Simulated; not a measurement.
# GaN: a two-dimensional strain map, part 2 of 3

The task, for GaN: strain the cell in the xy plane and along z independently.

DFT PBEsol, scalar-relativistic, plane waves, PAW. The steps go on from the part before.

### 6 Point p = -0.050, q = -0.050

The COD entry's cell or inner coordinates are ideal or old and differ from later refinements, so a difference from it is no clean test against experiment.

Contents of input.yaml:

```yaml
crystal:
  lattice:
    - [3.0209996775, 0.0, 0.0]
    - [-1.5104998388, 2.6162624655, 0.0]
    - [0.0, 0.0, 4.9077]
  atoms:
    - { symbol: Ga, position: [0.3333333333, 0.6666666667, 0.0] }
    - { symbol: Ga, position: [0.6666666667, 0.3333333333, 0.5] }
    - { symbol: "N", position: [0.3333333333, 0.6666666667, 0.375] }
    - { symbol: "N", position: [0.6666666667, 0.3333333333, 0.875] }
basis:
  ecutwfc: 420
kpoints:
  mp_grid: { grid: [12, 12, 6] }
hamiltonian:
  xc: pbesol
scf:
  occupations: { method: gaussian, width: 0.05 }
output:
  forces: true
  stress: true
  eigenvalues: true
  write_density: true
  write_potential: true
  elf: true
  volumetric_format: npy
```

Launch:

```console
> dft run input.yaml --threads 1 --pin off --max-ram 1228MiB --backend cpu --events-out ev --progress --plain --runs-dir out
```

Output:

```text
Warning: RAYON_NUM_THREADS=1 ignored (pool sized by the plan → 1); use --threads N
Engine: dft, x86_64-unknown-linux-gnu
Pseudopotentials: kind: paw
Pseudopotential: Ga, paw, valence charge 13, recommended cutoff 420 eV (normal), Ga.paw
Pseudopotential: N, paw, valence charge 5, recommended cutoff 420 eV (normal), N.paw
Functional definition: PBEsol
  exchange = pbesol_x
  correlation = pbesol_c
Crystal: 4 atoms, lattice volume = 38.789 Å³
Basis set: ecut = 420 eV, 737 PW (Γ), exchange–correlation on 48×48×72 points (8 copies of the dense FFT grid, shifted against one another)
Bands: 22, of which v1, the nominal top of the filled ones, is band 18 counted from 1 (17 counted from 0)
Symmetry: 12 space group operations
Space group: P63mc (ITA 186), of the structure as read, at distance tolerance 3.4e-5 Å
k-points: 76 of 864 (time reversal used)
Non-local potential: Ga, projectors of the file, l = 0: 2, l = 1: 2, l = 2: 3, l = 3: 1
Non-local potential: N, projectors of the file, l = 0: 2, l = 1: 2, l = 2: 1
PAW form: soft (Blöchl's): semilocal exchange-correlation on the pseudo side does not see the compensation charge
PAW frozen core: Ga, regenerated for the run's functional, and the local potential with it (the file was generated under x = pbe(κ = 0.804, μ = 0.2195149727645171), c = pbe(β = 0.06672455060314922))
PAW frozen core: N, regenerated for the run's functional, and the local potential with it (the file was generated under x = pbe(κ = 0.804, μ = 0.2195149727645171), c = pbe(β = 0.06672455060314922))
PAW one-centre angular grid: Ga, 590 points (default); XC on 64 Gauss nodes
PAW one-centre angular grid: N, 110 points (default); XC on 64 Gauss nodes
Initial density: superposition of atomic densities (neutral atoms: chi_scale 0, normalization atom), corrected by the library's trained network
Initial wavefunctions: pseudopotential atomic-orbital guess
Functional: x = pbesol(κ = 0.804, μ = 0.12345679012345678), c = pbesol(β = 0.046)
SCF iter   1: F=—  HF=-8244.940610 eV  |F-HF|=—  |Δ(HF+E_count)|=         —  Δρ=1.30e-2  dr2=5.85e-2  ethr=1.77e-3  ⟨swp⟩=5.3  Hψ=7203  notcnv=0
preconditioner: auto → none  [insulator: Δε(μ)=2.830 eV  Ē_g=17.667 eV  σ=0.050 eV  W_gap=1.00  n_scr=10 (ndim 8)  ℏωp=35.8 eV  f_vac=0.000  D(μ)=0.00/eV (n_scr^D=0)  ε∞_Penn≈5.1]
SCF iter   2: F=—  HF=-8244.922616 eV  |F-HF|=—  |Δ(HF+E_count)|=   1.80e-2  Δρ=2.15e-3  dr2=1.76e-3  ethr=1.62e-4  ⟨swp⟩=2.4  Hψ=3325  notcnv=0
SCF iter   3: F=—  HF=-8244.922189 eV  |F-HF|=—  |Δ(HF+E_count)|=   4.26e-4  Δρ=7.16e-4  dr2=6.37e-5  ethr=4.89e-6  ⟨swp⟩=2.6  Hψ=2713  notcnv=0
SCF iter   4: F=—  HF=-8244.922166 eV  |F-HF|=—  |Δ(HF+E_count)|=   2.38e-5  Δρ=2.34e-4  dr2=7.37e-6  ethr=1.77e-7  ⟨swp⟩=2.3  Hψ=3077  notcnv=0
SCF iter   5: F=—  HF=-8244.922166 eV  |F-HF|=—  |Δ(HF+E_count)|=   7.87e-7  Δρ=4.56e-5  dr2=2.84e-7  ethr=2.05e-8  ⟨swp⟩=2.8  Hψ=3320  notcnv=0
SCF iter   6: F=-8244.922167 eV  HF=-8244.922167 eV  |F-HF|=8.19e-10  |Δ(HF+E_count)|=   9.90e-8  Δρ=5.34e-6  dr2=3.04e-9  ethr=2.78e-10  ⟨swp⟩=9.0  Hψ=11933  notcnv=0
SCF 1 converged in 6 iterations: F = -8244.922167 eV  dr2 = 3.04e-9
SCF converged after 6 iterations
Free energy (F): -8244.922167 eV
Harris-Foulkes:  -8244.922167 eV  (|F-HF|=8.19e-10)
Internal energy: -8244.922167 eV  (E = F + TS)
E sigma→0 (E₀):  -8244.922167 eV
Fermi energy:    13.744959 eV
--- Per-component energies (eV) ---
  E_band       = 69.223542
  E_kinetic    = 508.292284
  E_local      = -3642.887373  (includes V_loc(G=0)·N_el)
  E_nonlocal   = 952.447986
  E_hartree    = 1698.621441
  E_xc         = -261.011089
  E_vxc        = -274.988059  (∫ρ·V_xc dr)
  E_paw        = -4150.770754  (= ΣΔE_a)
  E_vpaw       = -870.884696  (= ΣTr[D̂ρ^β])
  E_aug_tail   = -0.000017  (compensation charges beyond the density's cutoff)
  E_ewald      = -3351.396798
  E_core_change = 1.782153  (= ΣΔE_core)
  E_smearing   = -0.000000  (= −TS)
  E_closure    = -0.000000  (closes the sum)
  Σ components = -8244.922167   (vs F -8244.922167, Δ=0.00e0)
--- Forces (eV/Å), atoms counted from 1 ---
  atom   1  Ga    -0.00000000     0.00000000    -0.17816932
  atom   2  Ga    -0.00000000    -0.00000000    -0.17816932
  atom   3  N      0.00000000    -0.00000000     0.17816800
  atom   4  N     -0.00000000     0.00000000     0.17816800
  max |Σ_I F_I| component: 2.64e-6 eV/Å
--- Stress (GPa, compression-positive) ---
       41.117104      -0.000000       0.000000
       -0.000000      41.117104       0.000000
        0.000000       0.000000      45.068633
  P = ⅓ Tr σ = 42.4343 GPa (424.343 kbar)
--- Band table (eV; the first three rows and the last of 76) ---
  k-point 0: bands = ["-5.2504", "-3.7911", "-1.4983", "-1.4664", "-1.4664", "-1.3642", "-1.3642", "-1.0536", "-1.0536", "-0.8967", "-0.8967", "0.3978", "3.9420", "10.9932", "10.9932", "12.2095", "12.2843", "12.2843", "15.2050", "17.5174", "22.3003", "22.9864"]
  k-point 1: bands = ["-5.1428", "-3.8585", "-1.4855", "-1.4642", "-1.4642", "-1.3754", "-1.3754", "-1.0388", "-1.0388", "-0.9033", "-0.9033", "-0.0466", "4.6832", "11.0760", "11.0760", "11.4450", "12.1945", "12.1945", "15.8001", "17.5676", "22.0972", "23.0017"]
  k-point 2: bands = ["-4.8454", "-4.0785", "-1.4543", "-1.4543", "-1.4186", "-1.4027", "-1.4027", "-1.0020", "-1.0020", "-0.9241", "-0.9241", "-0.7480", "6.2623", "9.8914", "11.3051", "11.3051", "11.9518", "11.9518", "16.7907", "17.6463", "21.6717", "22.1297"]
  k-point 75: bands = ["-3.5131", "-3.5131", "-1.3026", "-1.3026", "-1.2639", "-1.2639", "-1.0297", "-1.0297", "-0.9948", "-0.9948", "0.9358", "0.9358", "5.2540", "5.2540", "7.1144", "7.1144", "10.4344", "10.4344", "19.5882", "19.5882", "19.8512", "19.8512"]
```

Wall time 2.8 s (1 thread of an x86-64 CPU, shared host); peak memory 0.41 GiB.

Density in a lattice plane of the grid's cell (edges 3.02 and 4.91 Å, at 0.333 of the third edge), which holds Ga and N.

Values in e/Å³, 12 rows by 8 columns:
```
 0.53  0.38  0.40  0.70  2.06  3.56  3.33  1.41
 0.40  0.21  0.24  0.58  1.96  3.54  3.26  1.30
 0.23  0.11  0.13  0.32  0.89  1.72  1.48  0.64
 0.17  0.10  0.11  0.23  0.55  0.96  0.84  0.41
 0.26  0.17  0.19  0.36  1.56  8.97  5.74  0.83
 0.44  0.37  0.38  0.58  4.01 36.95 21.93  1.57
 0.52  0.57  0.56  0.57  1.58  8.98  5.74  0.89
 0.40  0.51  0.50  0.39  0.41  0.64  0.56  0.37
 0.23  0.30  0.29  0.21  0.16  0.16  0.16  0.17
 0.17  0.22  0.21  0.16  0.12  0.13  0.12  0.13
 0.26  0.33  0.32  0.25  0.28  0.34  0.32  0.26
 0.44  0.49  0.49  0.49  0.87  1.44  1.27  0.69
```
Columns run along the first of these edges and rows up along the second, over one cell in 8 and 12 even steps from the bottom left corner. Atoms in the plane (fractional): Ga at (0.67, 0.50), N at (0.67, 0.88).

ELF in the same plane.

Ten even steps from ' ' (0.02) to '@' (0.82):
```
==::::::--++%%@@%%**##@@@@%%
++::::::--**@@@@++::--##@@@@
**--..::==##@@@@++::::**@@@@
++::....--**%%@@%%####@@@@%%
--..    ::++##@@@@@@@@@@%%**
::      ..::==****####**++==
..      ....::----::::--::::
..........::::::..    ..::::
::--------::::..        ..::
--++**++==--::    ....  ..::
==**####**==::..        ..::
++##%%%%##==--::..  ....::--
**##%%####++--::::::::::::--
++**####**==--::::::::..::--
--++++++==--::............::
::------::....            ..
....::::....................
..::::::::..::----====--::::
::::::::::--==**########**--
--::::::::==##@@@@@@@@@@%%**
```
Columns run along the first of these edges and rows up along the second, over one cell in 14 and 20 even steps from the bottom left corner. Atoms in the plane (fractional): Ga at (0.67, 0.50), N at (0.67, 0.88).

Both are smooth fields of the valence electrons: close to the nuclei they are not physical.

Outside the cores ELF peaks at 0.85 in the shell around N, 0.6 Å from N; 0.84 on the N–Ga line, 0.6 Å from N.

### 7 Variant: xc_grid 2, mp_grid.grid [10, 10, 5]

Edit input.yaml of step 6 so:

```diff
@@ -12,4 +12,5 @@
   ecutwfc: 420
+  xc_grid: 2
 kpoints:
-  mp_grid: { grid: [12, 12, 6] }
+  mp_grid: { grid: [10, 10, 5] }
 hamiltonian:
@@ -20,7 +21,3 @@
   forces: true
+  eigenvalues: true
   stress: true
-  eigenvalues: true
-  write_density: true
-  write_potential: true
-  elf: true
-  volumetric_format: npy
```

Launch:

```console
> dft run input.yaml --threads 1 --pin off --max-ram 1228MiB --backend cpu --events-out ev --progress --plain --runs-dir out
```

Output, shortened:

```text
Warning: RAYON_NUM_THREADS=1 ignored (pool sized by the plan → 1); use --threads N
[...]
[... 4 set-up lines as earlier in the session ...]
[...]
Crystal: 4 atoms, lattice volume = 38.789 Å³
[...]
  atom   1  Ga    -0.00000000     0.00000000    -0.17798601
  atom   2  Ga     0.00000000    -0.00000000    -0.17798601
  atom   3  N      0.00000000    -0.00000000     0.17798470
  atom   4  N     -0.00000000     0.00000000     0.17798470
[...]
--- Stress (GPa, compression-positive) ---
       41.117536       0.000000       0.000000
        0.000000      41.117536       0.000000
        0.000000       0.000000      45.065808
  P = ⅓ Tr σ = 42.4336 GPa (424.336 kbar)
--- Band table (eV; the first three rows and the last of 42) ---
[... band rows left out ...]
[...]
```

Run time: 1.3 s. Hardware: 1 thread of an x86-64 CPU, shared host; peak memory 0.38 GiB.

| run | ending | energy change | pressure (GPa) | gap (eV) | force (eV/Å) | cycles | time |
| --- | --- | --- | --- | --- | --- | --- | --- |
| step 6 | converged | 0 | 42.4 | 2.92 | 0.18 | 6 | 2.8 s |
| variant | converged | 0.0 meV/atom | 42.4 | 2.92 | 0.18 | 6 | 1.3 s |

Changing the k-point mesh leaves the energy as it was (0.0 meV/atom).

### 8 p = -0.050, q = 0.000

Edit input.yaml of step 6 so:

```diff
@@ -4,3 +4,3 @@
     - [-1.5104998388, 2.6162624655, 0.0]
-    - [0.0, 0.0, 4.9077]
+    - [0.0, 0.0, 5.166]
   atoms:
@@ -22,5 +22 @@
   eigenvalues: true
-  write_density: true
-  write_potential: true
-  elf: true
-  volumetric_format: npy
```

Launch:

```console
> dft run input.yaml --threads 1 --pin off --max-ram 1228MiB --backend cpu --events-out ev --progress --plain --runs-dir out
```

Output, shortened:

```text
[...]
SCF converged after 6 iterations
Free energy (F): -8245.261967 eV
[...]
E sigma→0 (E₀):  -8245.261967 eV
Fermi energy:    12.638411 eV
[...]
--- Forces (eV/Å), atoms counted from 1 ---
  atom   1  Ga     0.00000000    -0.00000000     0.66586026
  atom   2  Ga    -0.00000000     0.00000000     0.66586026
  atom   3  N      0.00000000     0.00000000    -0.66585843
  atom   4  N     -0.00000000     0.00000000    -0.66585843
[...]
--- Stress (GPa, compression-positive) ---
       34.222192       0.000000       0.000000
        0.000000      34.222192       0.000000
        0.000000       0.000000      10.701621
  P = ⅓ Tr σ = 26.3820 GPa (263.820 kbar)
--- Band table (eV; the first three rows and the last of 76) ---
[... band rows left out ...]
[...]
```

Run time: 2 s. Hardware: 1 thread of an x86-64 CPU, shared host; peak memory 0.43 GiB.

### 9 Changing settings: scf.algorithm direct_min, mixing.algorithm anderson, mixing.beta 0.9, mixing.ndim 16

Edit input.yaml of step 8 so:

```diff
@@ -18,5 +18,7 @@
   occupations: { method: gaussian, width: 0.05 }
+  algorithm: direct_min
+  mixing: { algorithm: anderson, beta: 0.9, ndim: 16 }
 output:
   forces: true
+  eigenvalues: true
   stress: true
-  eigenvalues: true
```

Launch:

```console
> dft run input.yaml --threads 1 --pin off --max-ram 1228MiB --backend cpu --events-out ev --progress --plain --runs-dir out
```

Output, shortened:

```text
Warning: RAYON_NUM_THREADS=1 ignored (pool sized by the plan → 1); use --threads N
[...]
[... 4 set-up lines as earlier in the session ...]
[...]
Crystal: 4 atoms, lattice volume = 40.831 Å³
[...]
  atom   1  Ga     0.00000000    -0.00000000     0.66584556
  atom   2  Ga    -0.00000000     0.00000000     0.66584556
  atom   3  N      0.00000000     0.00000000    -0.66584452
  atom   4  N     -0.00000000    -0.00000000    -0.66584452
[...]
--- Stress (GPa, compression-positive) ---
       34.222096       0.000000       0.000000
        0.000000      34.222096       0.000000
        0.000000       0.000000      10.701596
  P = ⅓ Tr σ = 26.3819 GPa (263.819 kbar)
--- Band table (eV; the first three rows and the last of 76) ---
[... band rows left out ...]
[...]
```

It took 6 s on 1 thread of an x86-64 CPU, shared host; peak memory 0.51 GiB.

| run | ending | energy change | pressure (GPa) | gap (eV) | force (eV/Å) | cycles | time |
| --- | --- | --- | --- | --- | --- | --- | --- |
| step 8 | converged | 0 | 26.4 | 2.35 | 0.67 | 6 | 2 s |
| variant | converged | 0.0 meV/atom | 26.4 | 2.35 | 0.67 | 6 | 6 s |

Energy and cycle count are those of the reference, so the change (solver and mixing) left the result and the number of cycles as they were. Cost: 6 s against 2 s.

### 10 p = -0.050, q = 0.050

Edit input.yaml of step 8 so:

```diff
@@ -4,3 +4,3 @@
     - [-1.5104998388, 2.6162624655, 0.0]
-    - [0.0, 0.0, 5.166]
+    - [0.0, 0.0, 5.4243]
   atoms:
```

Launch:

```console
> dft run input.yaml --threads 1 --pin off --max-ram 1228MiB --backend cpu --events-out ev --progress --plain --runs-dir out
```

Output, shortened:

```text
[...]
SCF converged after 6 iterations
Free energy (F): -8245.245900 eV
[...]
E sigma→0 (E₀):  -8245.245900 eV
Fermi energy:    11.575205 eV
[...]
--- Forces (eV/Å), atoms counted from 1 ---
  atom   1  Ga    -0.00000000     0.00000000     0.89394868
  atom   2  Ga    -0.00000000    -0.00000000     0.89394868
  atom   3  N      0.00000000    -0.00000000    -0.89396712
  atom   4  N      0.00000000     0.00000000    -0.89396712
[...]
--- Stress (GPa, compression-positive) ---
       28.708822       0.000000       0.000000
        0.000000      28.708822      -0.000000
        0.000000      -0.000000     -11.599737
  P = ⅓ Tr σ = 15.2726 GPa (152.726 kbar)
--- Band table (eV; the first three rows and the last of 76) ---
[... band rows left out ...]
[...]
```

Wall time 2.3 s (1 thread of an x86-64 CPU, shared host); peak memory 0.42 GiB.

### 11 p = 0.000, q = -0.050

Edit input.yaml of step 10 so:

```diff
@@ -2,5 +2,5 @@
   lattice:
-    - [3.0209996775, 0.0, 0.0]
-    - [-1.5104998388, 2.6162624655, 0.0]
-    - [0.0, 0.0, 5.4243]
+    - [3.1799996605, 0.0, 0.0]
+    - [-1.5899998303, 2.75396049, 0.0]
+    - [0.0, 0.0, 4.9077]
   atoms:
```

Launch:

```console
> dft run input.yaml --threads 1 --pin off --max-ram 1228MiB --backend cpu --events-out ev --progress --plain --runs-dir out
```

Output, shortened:

```text
Warning: RAYON_NUM_THREADS=1 ignored (pool sized by the plan → 1); use --threads N
[...]
[... 4 set-up lines as earlier in the session ...]
[...]
Crystal: 4 atoms, lattice volume = 42.980 Å³
[...]
  atom   1  Ga    -0.00000000    -0.00000000    -1.06199821
  atom   2  Ga     0.00000000     0.00000000    -1.06199821
  atom   3  N      0.00000000    -0.00000000     1.06200530
  atom   4  N     -0.00000000     0.00000000     1.06200530
[...]
--- Stress (GPa, compression-positive) ---
        4.040482       0.000000      -0.000000
        0.000000       4.040482       0.000000
        0.000000       0.000000      31.774282
  P = ⅓ Tr σ = 13.2851 GPa (132.851 kbar)
--- Band table (eV; the first three rows and the last of 76) ---
[... band rows left out ...]
[...]
```

It took 2.2 s on 1 thread of an x86-64 CPU, shared host; peak memory 0.43 GiB.

### 12 Changing settings: occupations.method tetrahedron_uncorrected, spin_polarized true, width left out

Edit input.yaml of step 11 so:

```diff
@@ -17,6 +17,8 @@
 scf:
-  occupations: { method: gaussian, width: 0.05 }
+  occupations: { method: tetrahedron_uncorrected }
 output:
   forces: true
+  eigenvalues: true
   stress: true
-  eigenvalues: true
+magnetization:
+  spin_polarized: true
```

Launch:

```console
> dft run input.yaml --threads 1 --pin off --max-ram 1228MiB --backend cpu --events-out ev --progress --plain --runs-dir out
```

Output, shortened:

```text
Warning: RAYON_NUM_THREADS=1 ignored (pool sized by the plan → 1); use --threads N
[...]
[... 4 set-up lines as earlier in the session ...]
[...]
Crystal: 4 atoms, lattice volume = 42.980 Å³
[...]
  atom   1  Ga    -0.00000000    -0.00000000    -1.06202134
  atom   2  Ga     0.00000000     0.00000000    -1.06202134
  atom   3  N     -0.00000000    -0.00000000     1.06201640
  atom   4  N      0.00000000     0.00000000     1.06201640
[...]
--- Stress (GPa, compression-positive) ---
        4.041508       0.000000       0.000000
        0.000000       4.041508       0.000000
        0.000000       0.000000      31.775327
  P = ⅓ Tr σ = 13.2861 GPa (132.861 kbar)
--- Band table (eV; the first three rows and the last of 152) ---
[... band rows left out ...]
[...]
```

It took 4.1 s on 1 thread of an x86-64 CPU, shared host; peak memory 0.47 GiB.

| run | ending | energy change | pressure (GPa) | gap (eV) | force (eV/Å) | cycles | time |
| --- | --- | --- | --- | --- | --- | --- | --- |
| step 11 | converged | 0 | 13.3 | 2.25 | 1.06 | 6 | 2.2 s |
| variant | converged | 0.0 meV/atom (σ→0) | 13.3 | 2.25 | 1.06 | 12 | 4.1 s |

With the changed smearing and spin polarisation the energy stays within 0.5 meV/atom: no moment was seeded, so none could form, and both runs end non-magnetic.

### 13 At p = 0.000, q = 0.050

Edit input.yaml of step 11 so:

```diff
@@ -4,3 +4,3 @@
     - [-1.5899998303, 2.75396049, 0.0]
-    - [0.0, 0.0, 4.9077]
+    - [0.0, 0.0, 5.4243]
   atoms:
```

Launch:

```console
> dft run input.yaml --threads 1 --pin off --max-ram 1228MiB --backend cpu --events-out ev --progress --plain --runs-dir out
```

Output, shortened:

```text
[...]
SCF converged after 6 iterations
Free energy (F): -8245.582952 eV
[...]
E sigma→0 (E₀):  -8245.582952 eV
Fermi energy:    9.749156 eV
[...]
--- Forces (eV/Å), atoms counted from 1 ---
  atom   1  Ga    -0.00000000    -0.00000000     0.18104698
  atom   2  Ga     0.00000000     0.00000000     0.18104698
  atom   3  N     -0.00000000    -0.00000000    -0.18108146
  atom   4  N      0.00000000     0.00000000    -0.18108146
[...]
--- Stress (GPa, compression-positive) ---
       -2.327538       0.000000      -0.000000
        0.000000      -2.327538       0.000000
       -0.000000       0.000000     -16.428075
  P = ⅓ Tr σ = -7.0277 GPa (-70.277 kbar)
--- Band table (eV; the first three rows and the last of 76) ---
[... band rows left out ...]
[...]
```

It took 2.4 s on 1 thread of an x86-64 CPU, shared host; peak memory 0.43 GiB.

[end of part 2 of 3]
